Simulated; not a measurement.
**TiF2(OMe)2 (C₂H₆F₂O₂Ti): structure and electronic state**

What does TiF2(OMe)2 (C₂H₆F₂O₂Ti) look like as a singlet, and where do its frontier electrons sit?

The runs use an electronic-structure code, Gaussian basis; RKS PBE0-D4/def2-TZVP.

The runs, in order: relaxation at PBE-D4/def2-SVP; a search for the lowest solution at PBE0-D4/def2-SVP; a single point at PBE0-D4/def2-TZVP.

2 further runs of the same task are left out: 2 set aside as unsound or not needed. Runs told in other sessions of the task aren't counted.

## Step 1: The system as given

13 atoms, charge 0, spin multiplicity 1.

Atoms are counted from 1 here; the program's logs count them from 0.

Angles: F2–Ti1–F3 107.4°, F2–Ti1–O4 110.6°, F2–Ti1–C5 96.2°, F2–Ti1–O9 110.6°, F2–Ti1–C10 96.6°, F3–Ti1–O4 110.7°, F3–Ti1–C5 96.4°, F3–Ti1–O9 110.9°, F3–Ti1–C10 96.3°, O4–Ti1–C5 25.9°, O4–Ti1–O9 106.6°, O4–Ti1–C10 132.4°, C5–Ti1–O9 132.6°, C5–Ti1–C10 158.3°, O9–Ti1–C10 25.8°, Ti1–O4–C5 121.9°, Ti1–C5–O4 32.2°, Ti1–C5–H6 91.1° and more.

Coordinates:

```
Ti    0.2069    0.0016    0.1475
F     0.2336    0.0617    1.8728
F     1.8457   -0.0493   -0.3935
O    -0.5967    1.3647   -0.4892
C    -0.1575    2.6689   -0.2331
H    -0.1251    2.8504    0.8549
H    -0.8528    3.3847   -0.6916
H     0.8454    2.8204   -0.6658
O    -0.6536   -1.3683   -0.3915
C    -0.2620   -2.6715   -0.0658
H     0.7688   -2.8547   -0.4138
H    -0.9340   -3.3878   -0.5564
H    -0.3187   -2.8209    1.0254
```

Formally the metal is d0. No spin-orbit coupling is included.

The start is a GFN2-xTB geometry.

## Step 2: Relaxation at PBE-D4/def2-SVP

in.yaml reads:

```yaml
crystal:
  periodic: [false, false, false]
  atoms:
    - {symbol: Ti, position_ang: [0.206870, 0.001640, 0.147500]}
    - {symbol: F, position_ang: [0.233560, 0.061730, 1.872810]}
    - {symbol: F, position_ang: [1.845670, -0.049250, -0.393510]}
    - {symbol: O, position_ang: [-0.596670, 1.364670, -0.489190]}
    - {symbol: C, position_ang: [-0.157460, 2.668940, -0.233080]}
    - {symbol: H, position_ang: [-0.125070, 2.850410, 0.854940]}
    - {symbol: H, position_ang: [-0.852800, 3.384710, -0.691640]}
    - {symbol: H, position_ang: [0.845430, 2.820360, -0.665760]}
    - {symbol: O, position_ang: [-0.653620, -1.368310, -0.391510]}
    - {symbol: C, position_ang: [-0.262010, -2.671540, -0.065750]}
    - {symbol: H, position_ang: [0.768790, -2.854670, -0.413840]}
    - {symbol: H, position_ang: [-0.934010, -3.387840, -0.556360]}
    - {symbol: H, position_ang: [-0.318680, -2.820860, 1.025410]}
basis:
  gaussian: {orbitals: def2-SVP}
hamiltonian: {xc: pbe, dispersion: d4}
scf: {lower_state_search: "off"}
output: {orbitals: {seedname: orbitals}}
relax: {f_tol: 0.02, max_steps: 100}
```

On the command line:

```
dft run in.yaml --threads 4 --pin off --events-out ev --progress --plain --max-ram 4787MiB
```

What it wrote:

```text
Functional definition: PBE
  name "PBE"
  cite "Perdew, Burke & Ernzerhof, Phys. Rev. Lett. 77, 3865 (1996) doi:10.1103/PhysRevLett.77.3865"
  parent pbe
  parameter kappa = 0.804
  parameter beta = 0.06672455060314922
  exchange = pbe_x(kappa = kappa, mu = beta*pi^2/3)
  correlation = pbe_c(beta = beta)
these checks for a lower state are left out or cut short: stability, starts, cluster_reference, orbital_swaps, neighbouring_geometries, increment
1626 factors; their error is unknown
mean field evaluation 1: about -34776.5066 eV, gradient 8.8e1 eV
mean field evaluation 2: about -34417.7716 eV, gradient 4.4e2 eV
mean field evaluation 4: about -34788.6761 eV, gradient 3.8e1 eV
mean field evaluation 8: about -34791.2280 eV, gradient 1.6e-1 eV
mean field evaluation 16: about -34791.1759 eV, gradient 1.0e-3 eV
mean field -34791.17594504 eV, -1278.5521336744 hartree, gradient 4.3e-6 eV, S^2 0.000000; 0 other end points of the search recorded, 0 dependent functions left out
the calculation of the forces begins
reference -34791.17603561 eV, -1278.5521370024 hartree; 37, 37 occupied and 108, 108 virtual orbitals, 1626 factors
relax step   1: F+E_penalty+E_count = -34791.45079701 eV  Δ(F+E_penalty+E_count) = +0.000e0 eV  max|allowed force component| = 1.927e0 eV/Å  Δτ_max = 0.0000 Å  (20 SCF iters, accepted)
these checks for a lower state are left out or cut short: stability, starts, cluster_reference, orbital_swaps, neighbouring_geometries, increment
1626 factors; their error is unknown
mean field -34791.54970957 eV, -1278.5658692674 hartree, gradient 1.5e-6 eV, S^2 0.000000; 0 other end points of the search recorded, 0 dependent functions left out
the calculation of the forces begins
reference -34791.54979973 eV, -1278.5658725805 hartree; 37, 37 occupied and 108, 108 virtual orbitals, 1626 factors
relax step   2: F+E_penalty+E_count = -34791.81523505 eV  Δ(F+E_penalty+E_count) = -3.644e-1 eV  max|allowed force component| = 8.516e-1 eV/Å  Δτ_max = 0.1196 Å  (22 SCF iters, accepted)
these checks for a lower state are left out or cut short: stability, starts, cluster_reference, orbital_swaps, neighbouring_geometries, increment
1626 factors; their error is unknown
mean field evaluation 32: about -34791.6903 eV, gradient 7.6e-2 eV
mean field -34791.62996666 eV, -1278.5688186609 hartree, gradient 1.6e-6 eV, S^2 0.000000; 0 other end points of the search recorded, 0 dependent functions left out
the calculation of the forces begins
reference -34791.63005646 eV, -1278.5688219609 hartree; 37, 37 occupied and 108, 108 virtual orbitals, 1626 factors
relax step   3: F+E_penalty+E_count = -34791.88881201 eV  Δ(F+E_penalty+E_count) = -7.358e-2 eV  max|allowed force component| = 1.884e-1 eV/Å  Δτ_max = 0.1048 Å  (22 SCF iters, accepted)
[... from here on, the SCF cycles and remarks between the steps are left out ...]
relax step   4: F+E_penalty+E_count = -34791.92528647 eV  Δ(F+E_penalty+E_count) = -3.647e-2 eV  max|allowed force component| = 1.413e-1 eV/Å  Δτ_max = 0.1461 Å  (28 SCF iters, accepted)
relax step   5: F+E_penalty+E_count = -34791.92974623 eV  Δ(F+E_penalty+E_count) = -4.460e-3 eV  max|allowed force component| = 3.579e-1 eV/Å  Δτ_max = 0.1418 Å  (20 SCF iters, accepted)
relax step   6: F+E_penalty+E_count = -34791.94792610 eV  Δ(F+E_penalty+E_count) = -1.818e-2 eV  max|allowed force component| = 4.750e-2 eV/Å  Δτ_max = 0.0844 Å  (21 SCF iters, accepted)
relax step   7: F+E_penalty+E_count = -34791.95080306 eV  Δ(F+E_penalty+E_count) = -2.877e-3 eV  max|allowed force component| = 1.662e-2 eV/Å  Δτ_max = 0.0497 Å  (21 SCF iters, accepted)
relax step   8: F+E_penalty+E_count = -34791.94382096 eV  Δ(F+E_penalty+E_count) = +6.982e-3 eV  max|allowed force component| = 5.095e-1 eV/Å  Δτ_max = 0.1673 Å  (21 SCF iters, rejected (line search))
relax step   9: F+E_penalty+E_count = -34791.95321877 eV  Δ(F+E_penalty+E_count) = -2.416e-3 eV  max|allowed force component| = 5.549e-2 eV/Å  Δτ_max = 0.0709 Å  (21 SCF iters, accepted)
relax step  10: F+E_penalty+E_count = -34791.95402519 eV  Δ(F+E_penalty+E_count) = -8.064e-4 eV  max|allowed force component| = 2.201e-1 eV/Å  Δτ_max = 0.0976 Å  (20 SCF iters, accepted)
relax step  11: F+E_penalty+E_count = -34791.95547552 eV  Δ(F+E_penalty+E_count) = -1.450e-3 eV  max|allowed force component| = 9.177e-2 eV/Å  Δτ_max = 0.0127 Å  (23 SCF iters, accepted)
relax step  12: F+E_penalty+E_count = -34791.95627841 eV  Δ(F+E_penalty+E_count) = -8.029e-4 eV  max|allowed force component| = 6.972e-2 eV/Å  Δτ_max = 0.0116 Å  (23 SCF iters, accepted)
relax step  13: F+E_penalty+E_count = -34791.95865122 eV  Δ(F+E_penalty+E_count) = -2.373e-3 eV  max|allowed force component| = 1.339e-1 eV/Å  Δτ_max = 0.0860 Å  (20 SCF iters, accepted)
relax step  14: F+E_penalty+E_count = -34791.95782064 eV  Δ(F+E_penalty+E_count) = +8.306e-4 eV  max|allowed force component| = 3.918e-1 eV/Å  Δτ_max = 0.1248 Å  (20 SCF iters, rejected (line search))
relax step  15: F+E_penalty+E_count = -34791.96313661 eV  Δ(F+E_penalty+E_count) = -4.485e-3 eV  max|allowed force component| = 5.804e-2 eV/Å  Δτ_max = 0.0624 Å  (21 SCF iters, accepted)
relax step  16: F+E_penalty+E_count = -34791.96908190 eV  Δ(F+E_penalty+E_count) = -5.945e-3 eV  max|allowed force component| = 1.379e-1 eV/Å  Δτ_max = 0.0975 Å  (21 SCF iters, accepted)
relax step  17: F+E_penalty+E_count = -34791.97470710 eV  Δ(F+E_penalty+E_count) = -5.625e-3 eV  max|allowed force component| = 3.383e-1 eV/Å  Δτ_max = 0.1462 Å  (21 SCF iters, accepted)
relax step  18: F+E_penalty+E_count = -34791.98684004 eV  Δ(F+E_penalty+E_count) = -1.213e-2 eV  max|allowed force component| = 1.798e-1 eV/Å  Δτ_max = 0.0914 Å  (21 SCF iters, accepted)
relax step  19: F+E_penalty+E_count = -34791.98808348 eV  Δ(F+E_penalty+E_count) = -1.243e-3 eV  max|allowed force component| = 2.587e-1 eV/Å  Δτ_max = 0.0600 Å  (21 SCF iters, accepted)
relax step  20: F+E_penalty+E_count = -34791.99798157 eV  Δ(F+E_penalty+E_count) = -9.898e-3 eV  max|allowed force component| = 3.943e-1 eV/Å  Δτ_max = 0.1954 Å  (21 SCF iters, accepted)
relax step  21: F+E_penalty+E_count = -34792.00779093 eV  Δ(F+E_penalty+E_count) = -9.809e-3 eV  max|allowed force component| = 1.376e-1 eV/Å  Δτ_max = 0.0580 Å  (22 SCF iters, accepted)
relax step  22: F+E_penalty+E_count = -34792.01276620 eV  Δ(F+E_penalty+E_count) = -4.975e-3 eV  max|allowed force component| = 6.172e-2 eV/Å  Δτ_max = 0.1048 Å  (22 SCF iters, accepted)
relax step  23: F+E_penalty+E_count = -34792.01470081 eV  Δ(F+E_penalty+E_count) = -1.935e-3 eV  max|allowed force component| = 1.344e-1 eV/Å  Δτ_max = 0.1523 Å  (21 SCF iters, accepted)
relax step  24: F+E_penalty+E_count = -34792.01743096 eV  Δ(F+E_penalty+E_count) = -2.730e-3 eV  max|allowed force component| = 7.919e-2 eV/Å  Δτ_max = 0.0160 Å  (24 SCF iters, accepted)
relax step  25: F+E_penalty+E_count = -34792.01850299 eV  Δ(F+E_penalty+E_count) = -1.072e-3 eV  max|allowed force component| = 3.207e-3 eV/Å  Δτ_max = 0.0298 Å  (23 SCF iters, accepted)
relax step  26: F+E_penalty+E_count = -34792.01899406 eV  Δ(F+E_penalty+E_count) = -4.911e-4 eV  max|allowed force component| = 1.201e-2 eV/Å  Δτ_max = 0.0581 Å  (22 SCF iters, accepted)
these checks for a lower state are left out or cut short: stability, starts, cluster_reference, orbital_swaps, neighbouring_geometries, increment
1626 factors; their error is unknown
mean field -34791.77116097 eV, -1278.5740074561 hartree, gradient 1.1e-6 eV, S^2 0.000000; 0 other end points of the search recorded, 0 dependent functions left out
the calculation of the forces begins
reference -34791.77125281 eV, -1278.5740108312 hartree; 37, 37 occupied and 108, 108 virtual orbitals, 1626 factors
relax step  27: F+E_penalty+E_count = -34792.01911501 eV  Δ(F+E_penalty+E_count) = -1.209e-4 eV  max|allowed force component| = 1.571e-2 eV/Å  Δτ_max = 0.0431 Å  (22 SCF iters, accepted)
Total energy: -34792.01920685 eV, -1278.5831229742 hartree
Atom 0 at     1.133081     0.003020     0.802543 Å, force    -0.015707     0.000108    -0.012073 eV/Å
Atom 1 at     1.133043     0.050905     2.571374 Å, force     0.002108     0.000809     0.004966 eV/Å
Atom 2 at     2.797627    -0.040346     0.203744 Å, force     0.004410    -0.000730     0.000984 eV/Å
Atom 3 at     0.332198     1.450142     0.183152 Å, force     0.001837    -0.005730     0.003468 eV/Å
Atom 4 at    -0.484981     2.381803    -0.453399 Å, force     0.011683     0.007129     0.006844 eV/Å
Atom 5 at    -0.932566     3.080239     0.288646 Å, force    -0.004556    -0.003850    -0.000055 eV/Å
Atom 6 at    -1.314029     1.882018    -1.003618 Å, force     0.003809     0.003321    -0.001016 eV/Å
Atom 7 at     0.103247     2.984014    -1.181561 Å, force    -0.008136    -0.003584    -0.006106 eV/Å
Atom 8 at     0.284944    -1.448622     0.261602 Å, force     0.003917     0.005809     0.000616 eV/Å
Atom 9 at    -0.580781    -2.384684    -0.299882 Å, force     0.010679    -0.006816     0.007547 eV/Å
Atom 10 at    -0.024788    -3.078328    -0.969638 Å, force    -0.003043     0.003629    -0.003718 eV/Å
Atom 11 at    -1.378115    -1.888797    -0.898373 Å, force     0.000579    -0.002996     0.003252 eV/Å
Atom 12 at    -1.068879    -2.991375     0.495430 Å, force    -0.007582     0.002901    -0.004708 eV/Å
Dipole moment:    -0.656779    -0.001698    -0.465404 e Å
Checks for a lower state left out: stability, starts, cluster_reference, orbital_swaps, neighbouring_geometries, increment
```

Run time: 46 s. Hardware: 4 threads of Arm Neoverse V1, shared host.

The steps of the relaxation: (the energy doesn't fall at every step)

| step | energy from step 1 (eV) | largest force component (eV/Å) |
| --- | --- | --- |
| 1 | 0.0000 | 1.9268 |
| 2 | -0.3644 | 0.8516 |
| 3 | -0.4380 | 0.1884 |
| 4 | -0.4745 | 0.1413 |
| 5 | -0.4789 | 0.3579 |
| 6 | -0.4971 | 0.0475 |
| 7 | -0.5000 | 0.0166 |
| 8 | -0.4930 | 0.5095 |
| 9 | -0.5024 | 0.0555 |
| 10 | -0.5032 | 0.2201 |
| 11 | -0.5047 | 0.0918 |
| 12 | -0.5055 | 0.0697 |
| 13 | -0.5079 | 0.1339 |
| 14 | -0.5070 | 0.3918 |
| 15 | -0.5123 | 0.0580 |
| 16 | -0.5183 | 0.1379 |
| 17 | -0.5239 | 0.3383 |
| 18 | -0.5360 | 0.1798 |
| 19 | -0.5373 | 0.2587 |
| 20 | -0.5472 | 0.3943 |
| 21 | -0.5570 | 0.1376 |
| 22 | -0.5620 | 0.0617 |
| 23 | -0.5639 | 0.1344 |
| 24 | -0.5666 | 0.0792 |
| 25 | -0.5677 | 0.0032 |
| 26 | -0.5682 | 0.0120 |
| 27 | -0.5683 | 0.0157 |

The force was under the threshold of 0.02 eV/Å already at step 7, but the program went on to step 27.

Distances of close pairs at the start and the end, largest changes first:

| bond | before (Å) | after (Å) | change (Å) |
| --- | --- | --- | --- |
| Ti1–C5 | 2.719 | 3.139 | +0.420 |
| Ti1–C10 | 2.722 | 3.139 | +0.417 |
| Ti1–O9 | 1.705 | 1.766 | +0.061 |
| Ti1–O4 | 1.706 | 1.766 | +0.061 |
| Ti1–F3 | 1.727 | 1.770 | +0.043 |
| Ti1–F2 | 1.727 | 1.769 | +0.043 |
| C10–H12 | 1.098 | 1.113 | +0.016 |
| C5–H7 | 1.098 | 1.113 | +0.015 |

Contacts that opened: Ti1–C5 2.72 to 3.14 Å, Ti1–C10 2.72 to 3.14 Å.

Bonds by kind at the end (by distance):

| bond | count | shortest (Å) | longest (Å) |
| --- | --- | --- | --- |
| F–Ti | 2 | 1.769 | 1.770 |
| C–O | 2 | 1.393 | 1.393 |
| O–Ti | 2 | 1.766 | 1.766 |
| C–H | 6 | 1.113 | 1.113 |

## Step 3: Searching for the lowest solution, PBE0-D4/def2-SVP

start.molden holds the orbitals of an earlier run on this state, given as this run's starting guess.

in.yaml reads:

```yaml
crystal:
  periodic: [false, false, false]
  atoms:
    - {symbol: Ti, position_ang: [1.133081, 0.003020, 0.802543]}
    - {symbol: F, position_ang: [1.133043, 0.050905, 2.571374]}
    - {symbol: F, position_ang: [2.797627, -0.040346, 0.203744]}
    - {symbol: O, position_ang: [0.332198, 1.450142, 0.183152]}
    - {symbol: C, position_ang: [-0.484981, 2.381803, -0.453399]}
    - {symbol: H, position_ang: [-0.932566, 3.080239, 0.288646]}
    - {symbol: H, position_ang: [-1.314029, 1.882018, -1.003618]}
    - {symbol: H, position_ang: [0.103247, 2.984014, -1.181561]}
    - {symbol: O, position_ang: [0.284944, -1.448622, 0.261602]}
    - {symbol: C, position_ang: [-0.580781, -2.384684, -0.299882]}
    - {symbol: H, position_ang: [-0.024788, -3.078328, -0.969638]}
    - {symbol: H, position_ang: [-1.378115, -1.888797, -0.898373]}
    - {symbol: H, position_ang: [-1.068879, -2.991375, 0.495430]}
basis:
  gaussian: {orbitals: def2-SVP, initial_orbitals: start.molden}
hamiltonian: {xc: pbe0, dispersion: d4}
output: {orbitals: {seedname: orbitals}}
```

Launched as before.

What it wrote:

```text
Functional definition: PBE0
  name "PBE0"
  cite "Adamo & Barone, J. Chem. Phys. 110, 6158 (1999) doi:10.1063/1.478522"
  cite "Perdew, Burke & Ernzerhof, Phys. Rev. Lett. 77, 3865 (1996) doi:10.1103/PhysRevLett.77.3865"
  parent pbe
  parameter a = 0.25
  parameter kappa = 0.804
  parameter beta = 0.06672455060314922
  exchange = (1 - a)*pbe_x(kappa = kappa, mu = beta*pi^2/3) + a*exact_x
  correlation = pbe_c(beta = beta)
1466 factors; integrals over basis functions are off by at most 1.2e-3 eV
mean field evaluation 1: about -34791.3610 eV, gradient 9.3e0 eV
mean field evaluation 2: about -34791.5910 eV, gradient 4.4e-1 eV
mean field evaluation 4: about -34791.8766 eV, gradient 4.8e-3 eV
mean field evaluation 8: about -34777.9049 eV, gradient 8.4e1 eV
mean field evaluation 16: about -34791.8739 eV, gradient 9.6e-1 eV
mean field -34791.87658218 eV, -1278.5778816141 hartree, gradient 4.4e-5 eV, S^2 0.000000; 1 other end points of the search recorded, 0 dependent functions left out
reference -34791.87665403 eV, -1278.5778842544 hartree; 37, 37 occupied and 108, 108 virtual orbitals, 1466 factors
Total energy: -34792.08891513 eV, -1278.5856847061 hartree
```

It took 3.6 s on 4 threads of Arm Neoverse V1, shared host.

Report: HOMO -8.52 eV, LUMO -1.48 eV.

## Step 4: Single point, PBE0-D4/def2-TZVP

Changes to in.yaml since step 3:

```diff
@@ -17,4 +17,5 @@
 basis:
-  gaussian: {orbitals: def2-SVP, initial_orbitals: start.molden}
+  gaussian: {orbitals: def2-TZVP, initial_orbitals: start.molden}
 hamiltonian: {xc: pbe0, dispersion: d4}
-output: {orbitals: {seedname: orbitals}}
+scf: {omitted_lower_state_checks: [starts]}
+output: {forces: true, orbitals: {seedname: orbitals}}
```

Same command.

What it wrote, cut to the lines that bear on the results:

```text
Functional definition: PBE0
  name "PBE0"
  cite "Adamo & Barone, J. Chem. Phys. 110, 6158 (1999) doi:10.1063/1.478522"
  cite "Perdew, Burke & Ernzerhof, Phys. Rev. Lett. 77, 3865 (1996) doi:10.1103/PhysRevLett.77.3865"
  parent pbe
[...]
1704 factors; their error is unknown
[...]
mean field -34808.83676269 eV, -1279.2011567519 hartree, gradient 1.3e-5 eV, S^2 0.000000; 0 other end points of the search recorded, 0 dependent functions left out
[...]
reference -34808.83680792 eV, -1279.2011584140 hartree; 37, 37 occupied and 230, 230 virtual orbitals, 1704 factors
Total energy: -34809.04906902 eV, -1279.2089588657 hartree
Atom 0 at     1.133081     0.003020     0.802543 Å, force    -0.378602    -0.000876    -0.267711 eV/Å
Atom 1 at     1.133043     0.050905     2.571374 Å, force     0.001441    -0.000096    -0.025807 eV/Å
[...]
Atom 4 at    -0.484981     2.381803    -0.453399 Å, force    -0.304305     0.374497    -0.239579 eV/Å
Atom 5 at    -0.932566     3.080239     0.288646 Å, force     0.271297    -0.418126    -0.333671 eV/Å
Atom 6 at    -1.314029     1.882018    -1.003618 Å, force     0.467679     0.198920     0.311938 eV/Å
Atom 7 at     0.103247     2.984014    -1.181561 Å, force    -0.253854    -0.369267     0.399423 eV/Å
Atom 8 at     0.284944    -1.448622     0.261602 Å, force     0.017327     0.126016     0.007569 eV/Å
Atom 9 at    -0.580781    -2.384684    -0.299882 Å, force    -0.324262    -0.375772    -0.209622 eV/Å
Atom 10 at    -0.024788    -3.078328    -0.969638 Å, force    -0.228993     0.415626     0.367848 eV/Å
Atom 11 at    -1.378115    -1.888797    -0.898373 Å, force     0.451040    -0.196386     0.336502 eV/Å
Atom 12 at    -1.068879    -2.991375     0.495430 Å, force     0.291443     0.371205    -0.370339 eV/Å
Dipole moment:    -0.698759    -0.001813    -0.494842 e Å
Checks for a lower state left out: starts
```

Run time: 9 s. Hardware: 4 threads of Arm Neoverse V1, shared host; peak memory 0.9 GiB.

HOMO -8.68 eV, LUMO -1.56 eV.

Mulliken charges, from this run's orbitals:

Ti1 1.62; F2 -0.46; F3 -0.46; O4 -0.55; C5 -0.20; H6 0.14; H7 0.13; H8 0.14; O9 -0.55; C10 -0.20; H11 0.14; H12 0.13; H13 0.14

Largest Mayer bond orders: Ti1–O4 1.00; Ti1–O9 1.00; O4–C5 0.97; O9–C10 0.97; C5–H7 0.96; C10–H12 0.96; C5–H6 0.96; C5–H8 0.96; C10–H11 0.96; C10–H13 0.96.

## Step 5: What came out

```
                                         quantity                             value
                                      point group                               C2v
                     near neighbours of the metal  F 1.77, F 1.77, O 1.77, O 1.77 Å
                  HOMO, LUMO at PBE0-D4/def2-TZVP                   -8.68, -1.56 eV
charge on the metal (Mulliken, PBE0-D4/def2-TZVP)                           +1.62 e
                        dipole at PBE-D4/def2-SVP                            3.87 D
```

The Mulliken charge of the metal, +1.62 e, depends on the basis and isn't its oxidation state. No usable vibrations, so a minimum isn't proven. Whether this spin is the lowest isn't tested here.
